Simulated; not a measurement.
# LuF4: from a guess to a relaxed structure, part 2 of 2

Aim: relax a trial structure of LuF4 and see where it ends.

DFT PBE, scalar-relativistic, plane waves, PAW.

### 3 Full relaxation

Input file input.yaml:

```yaml
crystal:
  lattice:
    - [-2.57533726, 2.57533726, 2.57533726]
    - [2.57533726, -2.57533726, 2.57533726]
    - [2.57533726, 2.57533726, -2.57533726]
  atoms:
    - { symbol: Lu, position: [0.0, 0.0, 0.0] }
    - { symbol: F, position: [0.0, 0.0, 0.5] }
    - { symbol: F, position: [0.0, 0.5, 0.0] }
    - { symbol: F, position: [0.5, 0.0, 0.0] }
    - { symbol: F, position: [0.5, 0.5, 0.5] }
basis:
  ecutwfc: 420
kpoints:
  mp_grid: { grid: [10, 10, 10] }
hamiltonian:
  xc: pbe
scf:
  occupations: { method: gaussian, width: 0.1 }
output:
  forces: true
  stress: true
  eigenvalues: true
  write_density: true
  write_potential: true
  elf: true
  volumetric_format: npy
relax:
  adjacent_minimum: "off"
  f_tol: 0.01
  max_steps: 80
  cell: { stress_tol: 0.05 }
```

The run is started by

```bash
$ dft run input.yaml --threads 1 --pin off --max-ram 2048MiB --backend cpu --events-out ev --progress --plain --runs-dir out
```

What it wrote:

```text
Warning: RAYON_NUM_THREADS=1 ignored (pool sized by the plan → 1); use --threads N
Engine: dft, x86_64-unknown-linux-gnu
Pseudopotentials: kind: paw
Pseudopotential: Lu, paw, valence charge 25, recommended cutoff 420 eV (normal), Lu.paw
Pseudopotential: F, paw, valence charge 7, recommended cutoff 420 eV (normal), F.paw
Functional definition: PBE
  parameter kappa = 0.804
  parameter beta = 0.06672455060314922
  exchange = pbe_x(kappa = kappa, mu = beta*pi^2/3)
  correlation = pbe_c(beta = beta)
Crystal: 5 atoms, lattice volume = 68.322 Å³
Basis set: ecut = 420 eV, 1409 PW (Γ), exchange–correlation on 60×60×60 points (8 copies of the dense FFT grid, shifted against one another)
Bands: 32, of which v1, the nominal top of the filled ones, is band 27 counted from 1 (26 counted from 0)
Symmetry: 48 space group operations
Space group: Im-3m (ITA 229), of the structure as read, at distance tolerance 4.1e-5 Å
k-points: 47 of 1000
Non-local potential: Lu, projectors of the file, l = 0: 3, l = 1: 2, l = 2: 2, l = 3: 3
Non-local potential: F, projectors of the file, l = 0: 2, l = 1: 2, l = 2: 1
PAW form: soft (Blöchl's): semilocal exchange-correlation on the pseudo side does not see the compensation charge
PAW one-centre angular grid: Lu, 590 points (default); XC on 64 Gauss nodes
PAW one-centre angular grid: F, 110 points (default); XC on 64 Gauss nodes
Initial density: superposition of atomic densities (neutral atoms: chi_scale 0, normalization atom), corrected by the library's trained network
Initial wavefunctions: pseudopotential atomic-orbital guess
Functional: x = pbe(κ = 0.804, μ = 0.2195149727645171), c = pbe(β = 0.06672455060314922)
SCF iter   1: F=—  HF=-17970.052418 eV  |F-HF|=—  |Δ(HF+E_count)|=         —  Δρ=2.73e-2  dr2=4.62e-1  ethr=1.77e-3  ⟨swp⟩=6.3  Hψ=6957  notcnv=0
preconditioner: auto → LDOS  [metal: Δε(μ)=0.015 eV  Ē_g=16.017 eV  σ=0.100 eV  W_gap=0.09  n_scr=18 (ndim 8)  ℏωp=32.1 eV  f_vac=0.214  D(μ)=8.45/eV (n_scr^D=134)  β→1.0]
SCF iter   2: F=—  HF=-17970.027131 eV  |F-HF|=—  |Δ(HF+E_count)|=   2.53e-2  Δρ=1.20e-2  dr2=8.05e-2  ethr=8.72e-4  ⟨swp⟩=2.7  Hψ=2687  notcnv=0  defer=28
SCF iter   3: F=—  HF=-17970.026503 eV  |F-HF|=—  |Δ(HF+E_count)|=   6.28e-4  Δρ=1.06e-2  dr2=6.65e-2  ethr=1.52e-4  ⟨swp⟩=1.9  Hψ=2088  notcnv=0  defer=30
SCF iter   4: F=—  HF=-17970.020887 eV  |F-HF|=—  |Δ(HF+E_count)|=   5.62e-3  Δρ=6.77e-4  dr2=1.32e-4  ethr=1.26e-4  ⟨swp⟩=1.7  Hψ=1780  notcnv=0  defer=35
SCF iter   5: F=—  HF=-17970.021450 eV  |F-HF|=—  |Δ(HF+E_count)|=   5.63e-4  Δρ=2.66e-3  dr2=3.85e-3  ethr=2.49e-7  ⟨swp⟩=3.2  Hψ=4099  notcnv=0  defer=21
SCF iter   6: F=—  HF=-17970.021023 eV  |F-HF|=—  |Δ(HF+E_count)|=   4.27e-4  Δρ=2.21e-4  dr2=1.10e-5  ethr=2.49e-7  ⟨swp⟩=3.1  Hψ=3218  notcnv=0  defer=27
SCF iter   7: F=—  HF=-17970.021065 eV  |F-HF|=—  |Δ(HF+E_count)|=   4.12e-5  Δρ=4.52e-5  dr2=4.27e-7  ethr=2.08e-8  ⟨swp⟩=2.0  Hψ=2668  notcnv=0  defer=27
SCF iter   8: F=—  HF=-17970.021065 eV  |F-HF|=—  |Δ(HF+E_count)|=   3.19e-7  Δρ=1.62e-5  dr2=1.26e-7  ethr=1.89e-10  ⟨swp⟩=16.6  Hψ=16629  notcnv=0
SCF iter   9: F=-17970.021065 eV  HF=-17970.021065 eV  |F-HF|=5.77e-9  |Δ(HF+E_count)|=   1.73e-8  Δρ=2.77e-6  dr2=4.06e-9  ethr=1.89e-10  ⟨swp⟩=10.0  Hψ=11678  notcnv=0
SCF 1 converged in 9 iterations: F = -17970.021065 eV  dr2 = 4.06e-9
relax step   1: F+E_penalty+E_count = -17970.02106483 eV  Δ(F+E_penalty+E_count) = +0.000e0 eV  max|allowed force component| = 9.019e-29 eV/Å  Δτ_max = 0.0000 Å  P = +0.949 GPa  Ω = 68.322 Å³  (9 SCF iters, dr2 threshold 1.00e-7 eV, accepted)
Crystal: 5 atoms, lattice volume = 68.944 Å³
Initial density: handed on by an earlier stage of this run
Initial wavefunctions: those handed on with the density
iter 1 solved again at ethr=9.14e-6 eV; its pass at ethr=3.10e-3 eV (dr2=4.84e-3 eV) is discarded
SCF iter   1: F=—  HF=-17970.020698 eV  |F-HF|=—  |Δ(HF+E_count)|=         —  Δρ=2.11e-3  dr2=4.76e-3  ethr=9.14e-6  ⟨swp⟩=2.1  Hψ=7231  notcnv=0
preconditioner: auto → LDOS  [metal: Δε(μ)=0.005 eV  Ē_g=16.002 eV  σ=0.100 eV  W_gap=0.03  n_scr=18 (ndim 8)  ℏωp=31.9 eV  f_vac=0.217  D(μ)=7.92/eV (n_scr^D=134)  β→1.0]
SCF iter   2: F=—  HF=-17970.021017 eV  |F-HF|=—  |Δ(HF+E_count)|=   3.19e-4  Δρ=3.22e-3  dr2=6.15e-3  ethr=8.98e-6  ⟨swp⟩=2.1  Hψ=2193  notcnv=0
SCF iter   3: F=—  HF=-17970.020951 eV  |F-HF|=—  |Δ(HF+E_count)|=   6.69e-5  Δρ=3.17e-3  dr2=6.84e-3  ethr=8.98e-6  ⟨swp⟩=1.0  Hψ=1504  notcnv=0
SCF iter   4: F=—  HF=-17970.019971 eV  |F-HF|=—  |Δ(HF+E_count)|=   9.79e-4  Δρ=4.60e-4  dr2=2.88e-5  ethr=8.98e-6  ⟨swp⟩=2.1  Hψ=2033  notcnv=0
SCF iter   5: F=—  HF=-17970.020053 eV  |F-HF|=—  |Δ(HF+E_count)|=   8.17e-5  Δρ=5.66e-4  dr2=1.72e-4  ethr=5.44e-8  ⟨swp⟩=2.7  Hψ=3098  notcnv=0
SCF iter   6: F=—  HF=-17970.020049 eV  |F-HF|=—  |Δ(HF+E_count)|=   3.58e-6  Δρ=3.36e-4  dr2=6.16e-5  ethr=5.44e-8  ⟨swp⟩=2.6  Hψ=2602  notcnv=0
SCF iter   7: F=—  HF=-17970.020046 eV  |F-HF|=—  |Δ(HF+E_count)|=   3.15e-6  Δρ=2.41e-4  dr2=2.62e-5  ethr=5.44e-8  ⟨swp⟩=1.0  Hψ=1505  notcnv=0
SCF iter   8: F=—  HF=-17970.020044 eV  |F-HF|=—  |Δ(HF+E_count)|=   2.60e-6  Δρ=3.87e-5  dr2=6.84e-7  ethr=4.95e-8  ⟨swp⟩=1.0  Hψ=1504  notcnv=0
SCF iter   9: F=-17970.020044 eV  HF=-17970.020044 eV  |F-HF|=3.20e-8  |Δ(HF+E_count)|=   9.38e-8  Δρ=9.49e-6  dr2=4.66e-8  ethr=9.43e-10  ⟨swp⟩=12.7  Hψ=16052  notcnv=0
SCF 2 converged in 9 iterations: F = -17970.020044 eV  dr2 = 4.66e-8
  Residual-converged pass: ⟨swp⟩=1.0  Hψ=1693  notcnv=0  max |occ|·‖R‖ = 7.1e-9 eV (tolerance 1.0e-8 eV)  dr2=4.66e-8  dr2_onsite=4.24e-8  max |Δocc| = 1.4e-11
relax step   2: F+E_penalty+E_count = -17970.02004376 eV  Δ(F+E_penalty+E_count) = +1.021e-3 eV  max|allowed force component| = 2.752e-28 eV/Å  Δτ_max = 0.0000 Å  P = +0.054 GPa  Ω = 68.944 Å³  energy of the carried Pulay correction = -2.959e-3 eV  (9 SCF iters, dr2 threshold 5.00e-7 eV, accepted)
Crystal: 5 atoms, lattice volume = 68.982 Å³
iter 1 solved again at ethr=3.16e-8 eV; its pass at ethr=3.10e-3 eV (dr2=1.68e-5 eV) is discarded
SCF iter   1: F=—  HF=-17970.019828 eV  |F-HF|=—  |Δ(HF+E_count)|=         —  Δρ=1.24e-4  dr2=1.63e-5  ethr=3.16e-8  ⟨swp⟩=2.1  Hψ=7113  notcnv=0
preconditioner: auto → LDOS  [metal: Δε(μ)=0.007 eV  Ē_g=15.876 eV  σ=0.100 eV  W_gap=0.04  n_scr=18 (ndim 8)  ℏωp=31.9 eV  f_vac=0.214  D(μ)=7.76/eV (n_scr^D=86)  β→1.0]
SCF iter   2: F=—  HF=-17970.019875 eV  |F-HF|=—  |Δ(HF+E_count)|=   4.69e-5  Δρ=1.45e-4  dr2=1.23e-5  ethr=3.07e-8  ⟨swp⟩=2.0  Hψ=2055  notcnv=0
SCF iter   3: F=—  HF=-17970.019870 eV  |F-HF|=—  |Δ(HF+E_count)|=   4.56e-6  Δρ=6.83e-5  dr2=2.36e-6  ethr=2.31e-8  ⟨swp⟩=2.1  Hψ=1869  notcnv=0
SCF iter   4: F=—  HF=-17970.019871 eV  |F-HF|=—  |Δ(HF+E_count)|=   3.22e-7  Δρ=7.62e-5  dr2=3.37e-6  ethr=4.45e-9  ⟨swp⟩=1.1  Hψ=1554  notcnv=0
SCF iter   5: F=—  HF=-17970.019870 eV  |F-HF|=—  |Δ(HF+E_count)|=   5.52e-7  Δρ=1.65e-5  dr2=1.52e-7  ethr=4.45e-9  ⟨swp⟩=2.4  Hψ=2434  notcnv=0
SCF iter   6: F=-17970.019870 eV  HF=-17970.019870 eV  |F-HF|=1.42e-10  |Δ(HF+E_count)|=   1.18e-8  Δρ=1.84e-6  dr2=1.04e-9  ethr=1.39e-11  ⟨swp⟩=8.8  Hψ=13229  notcnv=0
SCF 3 converged in 6 iterations: F = -17970.019870 eV  dr2 = 1.04e-9
relax step   3: F+E_penalty+E_count = -17970.01987025 eV  Δ(F+E_penalty+E_count) = +1.735e-4 eV  max|allowed force component| = 9.924e-29 eV/Å  Δτ_max = 0.0000 Å  P = +0.001 GPa  Ω = 68.982 Å³  energy of the carried Pulay correction = -3.139e-3 eV  (6 SCF iters, dr2 threshold 7.36e-9 eV, accepted)
[... 13 lines left out ...]
relax step   4: F+E_penalty+E_count = -17970.02312520 eV  Δ(F+E_penalty+E_count) = -3.255e-3 eV  max|allowed force component| = 5.535e-30 eV/Å  Δτ_max = 0.0000 Å  P = +0.099 GPa  Ω = 68.982 Å³  stress off target by 9.91e-2 GPa  SCF on the basis re-selected at this cell (its energy is not comparable with the rows above)  (9 SCF iters)
[... 13 lines left out ...]
relax step   5: F+E_penalty+E_count = -17970.02280970 eV  Δ(F+E_penalty+E_count) = +3.155e-4 eV  max|allowed force component| = 5.385e-29 eV/Å  Δτ_max = 0.0000 Å  P = +0.006 GPa  Ω = 69.053 Å³  energy of the carried Pulay correction = -3.387e-4 eV  (8 SCF iters, dr2 threshold 2.46e-8 eV, accepted)
iter 1 solved again at ethr=1.14e-7 eV; its pass at ethr=3.10e-3 eV (dr2=6.06e-5 eV) is discarded
SCF iter   1: F=—  HF=-17970.023124 eV  |F-HF|=—  |Δ(HF+E_count)|=         —  Δρ=1.27e-5  dr2=1.75e-8  ethr=1.14e-7  ⟨swp⟩=4.5  Hψ=12746  notcnv=0
eigensolver tolerance schedule: the retry pair's looser diagonalisation over-reported the residual by 3453.33 of it (diagonalisation noise at 0.15 of the residual, at the tolerance the schedule requests for it); recorded, not acted on — ethr = c·dr2/N_el stays at c = 1.0e-1
preconditioner: auto → LDOS  [metal: Δε(μ)=0.007 eV  Ē_g=15.869 eV  σ=0.100 eV  W_gap=0.04  n_scr=18 (ndim 8)  ℏωp=31.9 eV  f_vac=0.214  D(μ)=7.76/eV (n_scr^D=86)  β→1.0]
SCF iter   2: F=—  HF=-17970.023169 eV  |F-HF|=—  |Δ(HF+E_count)|=   4.52e-5  Δρ=5.22e-6  dr2=7.22e-9  ethr=3.31e-11  ⟨swp⟩=4.0  Hψ=4615  notcnv=0
SCF iter   3: F=—  HF=-17970.023169 eV  |F-HF|=—  |Δ(HF+E_count)|=   2.19e-9  Δρ=7.96e-6  dr2=3.54e-8  ethr=1.36e-11  ⟨swp⟩=3.2  Hψ=3476  notcnv=0  recentre
SCF iter   4: F=—  HF=-17970.023169 eV  |F-HF|=—  |Δ(HF+E_count)|=   5.12e-9  Δρ=3.91e-6  dr2=9.30e-9  ethr=1.36e-11  ⟨swp⟩=2.4  Hψ=2874  notcnv=0
SCF iter   5: F=—  HF=-17970.023169 eV  |F-HF|=—  |Δ(HF+E_count)|=  1.42e-10  Δρ=3.62e-6  dr2=7.66e-9  ethr=1.36e-11  ⟨swp⟩=1.0  Hψ=1504  notcnv=0
SCF iter   6: F=—  HF=-17970.023169 eV  |F-HF|=—  |Δ(HF+E_count)|=   1.01e-9  Δρ=1.14e-6  dr2=7.51e-10  ethr=1.36e-11  ⟨swp⟩=1.4  Hψ=1795  notcnv=0
SCF iter   7: F=-17970.023169 eV  HF=-17970.023169 eV  |F-HF|=7.64e-11  |Δ(HF+E_count)|=  4.37e-11  Δρ=3.31e-7  dr2=4.89e-11  ethr=1.00e-12  ⟨swp⟩=7.0  Hψ=11068  notcnv=0
SCF 6 converged in 7 iterations: F = -17970.023169 eV  dr2 = 4.89e-11
relax step   6: F+E_penalty+E_count = -17970.02316946 eV  Δ(F+E_penalty+E_count) = -3.598e-4 eV  max|allowed force component| = 3.702e-29 eV/Å  Δτ_max = 0.0000 Å  P = +0.010 GPa  Ω = 69.053 Å³  stress off target by 1.00e-2 GPa  SCF on the basis re-selected at this cell (its energy is not comparable with the rows above)  (7 SCF iters)
basis re-selected at this cell: Δ(F+E_penalty+E_count) = -3.598e-4 eV, ΔP = +0.004 GPa vs the last step (what re-selecting the basis moved, of the pressure what is left beyond the Pulay correction that the steps carried, after the strain that the cell walked since its last selection, with what the two solves' SCF thresholds leave and, on support functions, any second-order correction that the steps lacked; it is no measure of the basis error at this ecutwfc). This SCF's stress stands 1.00e-2 GPa from its target on what of the cell is left free (relax.cell.stress_tol is 5.00e-2 GPa) and its largest allowed force component is 3.70e-29 eV/Å (relax.f_tol is 1.00e-2 eV/Å): within both
SCF converged after 7 iterations
Free energy (F): -17970.023169 eV
Harris-Foulkes:  -17970.023169 eV  (|F-HF|=7.64e-11)
Internal energy: -17969.984386 eV  (E = F + TS)
E sigma→0 (E₀):  -17970.003778 eV
Entropy (-TS):   -0.038783 eV (-7.757 meV/atom)
Fermi energy:    3.464585 eV
--- Per-component energies (eV) ---
  E_band       = -271.682649
  E_kinetic    = 1237.655201
  E_local      = -9927.806201  (includes V_loc(G=0)·N_el)
  E_nonlocal   = 866.987310
  E_hartree    = 4059.609414
  E_xc         = -535.714719
  E_vxc        = -665.019475  (∫ρ·V_xc dr)
  E_paw        = -8171.457387  (= ΣΔE_a)
  E_vpaw       = 97.274279  (= ΣTr[D̂ρ^β])
  E_aug_tail   = 0.008162  (compensation charges beyond the density's cutoff)
  E_ewald      = -5499.266167
  E_smearing   = -0.038783  (= −TS)
  E_closure    = 0.000000  (closes the sum)
  Σ components = -17970.023169   (vs F -17970.023169, Δ=0.00e0)
--- Forces (eV/Å), atoms counted from 1 ---
  atom   1  Lu     0.00000000     0.00000000     0.00000000
  atom   2  F      0.00000000     0.00000000    -0.00000000
  atom   3  F      0.00000000    -0.00000000     0.00000000
  atom   4  F      0.00000000    -0.00000000    -0.00000000
  atom   5  F      0.00000000     0.00000000     0.00000000
  max |Σ_I F_I| component: 1.94e-28 eV/Å
--- Stress (GPa, compression-positive) ---
        0.010048      -0.000000       0.000000
       -0.000000       0.010048      -0.000000
       -0.000000       0.000000       0.010048
  P = ⅓ Tr σ = 0.0100 GPa (0.100 kbar)
--- Band table (eV; the first three rows and the last of 47) ---
  k-point 0: bands = ["-48.9063", "-19.6308", "-19.6308", "-19.6308", "-17.2256", "-16.4622", "-16.4622", "-16.4622", "1.1346", "1.1346", "1.1346", "1.1538", "1.1538", "1.1538", "1.4519", "2.2322", "2.2322", "2.2322", "2.5982", "2.5982", "2.5982", "3.2922", "3.2922", "3.2922", "3.5751", "3.7010", "3.7010", "10.9095", "10.9095", "11.4590", "13.1494", "13.1494"]
  k-point 1: bands = ["-48.9062", "-19.6944", "-19.6588", "-19.6304", "-17.1590", "-16.4640", "-16.4322", "-16.4140", "1.0479", "1.1361", "1.1396", "1.1440", "1.1722", "1.1917", "1.4376", "2.2122", "2.2257", "2.2454", "2.5818", "2.5950", "2.5973", "3.1840", "3.2385", "3.2744", "3.4967", "3.6422", "3.6777", "11.0147", "11.0280", "11.6621", "13.1881", "13.2711"]
  k-point 2: bands = ["-48.9059", "-19.8440", "-19.7289", "-19.6296", "-17.0207", "-16.4690", "-16.3333", "-16.2907", "0.7663", "1.0672", "1.1309", "1.1717", "1.2487", "1.3549", "1.4074", "2.1513", "2.2035", "2.2806", "2.5389", "2.5838", "2.5920", "2.9383", "3.0994", "3.1659", "3.3784", "3.4736", "3.6211", "11.2912", "11.3526", "12.1802", "13.2896", "13.6099"]
  k-point 46: bands = ["-48.9041", "-20.1469", "-20.1469", "-20.1469", "-16.0475", "-15.9468", "-15.9468", "-15.9468", "-0.5627", "0.3024", "0.3024", "0.3970", "0.3970", "0.3970", "2.3822", "2.3822", "2.3822", "2.3987", "2.3987", "2.3987", "2.4257", "2.8940", "2.8940", "2.8940", "3.4859", "3.4859", "3.4859", "12.8625", "12.8625", "16.1662", "16.1662", "16.1662"]
--- Relaxed structure (4 steps of the walk, 4 accepted, 2 SCFs on fresh bases) ---
  F+E_penalty+E_count = -17970.02316946 eV   max|allowed force component| = 3.702e-29 eV/Å   (the final SCF, on the basis selected at the relaxed cell)
  cell:  # Å, volume = 69.0533 Å³
    - [-2.5844899586777883, 2.5844899586777883, 2.5844899586777883]
    - [2.5844899586777883, -2.5844899586777883, 2.5844899586777883]
    - [2.5844899586777883, 2.5844899586777883, -2.5844899586777883]
  atoms:
    - { symbol: Lu, position: [-1.5093044499987381e-37, 1.7283970308028172e-37, 5.112160230369312e-38] }
    - { symbol: F, position: [0.0, 0.0, 0.49999999999999994] }
    - { symbol: F, position: [0.0, 0.49999999999999994, 0.0] }
    - { symbol: F, position: [0.49999999999999994, 0.0, 0.0] }
    - { symbol: F, position: [0.49999999999999994, 0.49999999999999994, 0.49999999999999994] }
```

Run time: 43 s. Hardware: 1 thread of Intel Xeon Platinum 8259CL at 2.50GHz (Skylake/Cascade Lake), shared host; peak memory 0.48 GiB.

Step by step:

```csv
step,E - E(step 1) (eV/cell),largest force component (eV/Å),pressure (GPa),volume (Å³)
1,0.0000,0.0000,0.95,68.32
2,0.0010,0.0000,0.05,68.94
3,0.0012,0.0000,0.00,68.98
4,-0.0021,0.0000,0.10,68.98
5,-0.0017,0.0000,0.01,69.05
6,-0.0021,0.0000,0.01,69.05
```

Step 1 is the start. Steps 4, 6 each repeat the geometry before them on a plane-wave basis chosen anew, so the energy can jump there without any move. The walk judges its steps with a correction for the finite basis (Pulay term) that this column leaves out, so accepted steps can climb here and lower ones be refused.

Lengths and angles in the start's conventional setting:

|  | before | after | change |
| --- | --- | --- | --- |
| a (Å) | 5.151 | 5.169 | +0.4 % |
| b (Å) | 5.151 | 5.169 | +0.4 % |
| c (Å) | 5.151 | 5.169 | +0.4 % |
| volume (Å³/atom) | 13.66 | 13.81 | +1.1 % |
| shortest distance (Å) | 2.230 | 2.238 | +0.4 % |
| space group (0.01 Å) | Im-3m | Im-3m | same |

Forces and stress were held to the start's 48 operations: a distortion of lower symmetry was not tested.

The maps below are laid out on this run's own conventional cell (a, b, c = 5.169, 5.169, 5.169 Å).

Density in a lattice plane of the grid's cell (edges 5.17 and 5.17 Å, at 0.250 of the third edge), which holds F.

Ten even steps from ' ' (0.02 e/Å³) to '@' (12.08 e/Å³):
```
                                                
                                                
        ..::::::..              ..::::::..      
      ..::++##++::              ::++##++::..    
      ..--##@@##--..          ..--##@@##--..    
        ::++##++::..          ..::++##++::      
        ..::::::..              ..::::::..      
                                                
                                                
                                                
                                                
                                                
        ..::::::..              ..::::::..      
        ::++##++::..          ..::++##++::      
      ..--##@@##--..          ..--##@@##--..    
      ..::++##++::              ::++##++::..    
        ..::::::..              ..::::::..      
                                                
                                                
                                                
```
Columns run along the first of these edges and rows up along the second, over one cell in 24 and 20 even steps from the bottom left corner. Atoms in the plane (fractional): F at (0.25, 0.75), F at (0.75, 0.75), F at (0.75, 0.25), F at (0.25, 0.25).

ELF in the same plane.

Values, 12 rows by 12 columns:
```
0.03 0.08 0.40 0.58 0.47 0.16 0.01 0.16 0.47 0.58 0.40 0.08
0.03 0.40 0.80 0.78 0.79 0.47 0.03 0.47 0.79 0.78 0.80 0.40
0.03 0.58 0.78 0.54 0.78 0.58 0.03 0.58 0.78 0.54 0.78 0.58
0.03 0.47 0.79 0.78 0.80 0.40 0.03 0.40 0.80 0.78 0.79 0.47
0.01 0.16 0.47 0.58 0.40 0.08 0.03 0.08 0.40 0.58 0.47 0.16
0.00 0.01 0.03 0.03 0.03 0.03 0.05 0.03 0.03 0.03 0.03 0.01
0.01 0.16 0.47 0.58 0.40 0.08 0.03 0.08 0.40 0.58 0.47 0.16
0.03 0.47 0.79 0.78 0.80 0.40 0.03 0.40 0.80 0.78 0.79 0.47
0.03 0.58 0.78 0.54 0.78 0.58 0.03 0.58 0.78 0.54 0.78 0.58
0.03 0.40 0.80 0.78 0.79 0.47 0.03 0.47 0.79 0.78 0.80 0.40
0.03 0.08 0.40 0.58 0.47 0.16 0.01 0.16 0.47 0.58 0.40 0.08
0.05 0.03 0.03 0.03 0.03 0.01 0.00 0.01 0.03 0.03 0.03 0.03
```
Columns run along the first of these edges and rows up along the second, over one cell in 12 and 12 even steps from the bottom left corner. Atoms in the plane (fractional): F at (0.25, 0.75), F at (0.75, 0.75), F at (0.75, 0.25), F at (0.25, 0.25).

Both are smooth fields of the valence electrons: close to the nuclei they are not physical.

Outside the cores ELF peaks at 0.82 in the shell around F, 0.6 Å from F.

### 4 Results

The summary covers parts 1 to 2. Changes of volume or cell count from the first structure of part 1.

| quantity | value |
| --- | --- |
| symmetry at the end (tolerance 0.05 Å) | space group Im-3m (No. 229) |
| conventional cell | a = 5.169 Å, b = 5.169 Å, c = 5.169 Å, α = 90.00°, β = 90.00°, γ = 90.00° |
| volume | 13.81 Å³/atom |
| energy over the elements (uncorrected; H, N, O, F and Cl as molecules) | -3.04 eV/atom |
| gap on the mesh | none (metal) |

In words: The space group Im-3m (No. 229) is kept, and the volume per atom grows by 1.1 % from the first guess. A negative formation energy is needed for stability but isn't enough; other structures and compounds were not set against it here. No finished test with a distortion of lower symmetry is shown, so the end may be a saddle point. The runs treat Lu without spin-orbit coupling. Spin polarisation is off in the runs that give these values; a magnetic solution could lie lower.
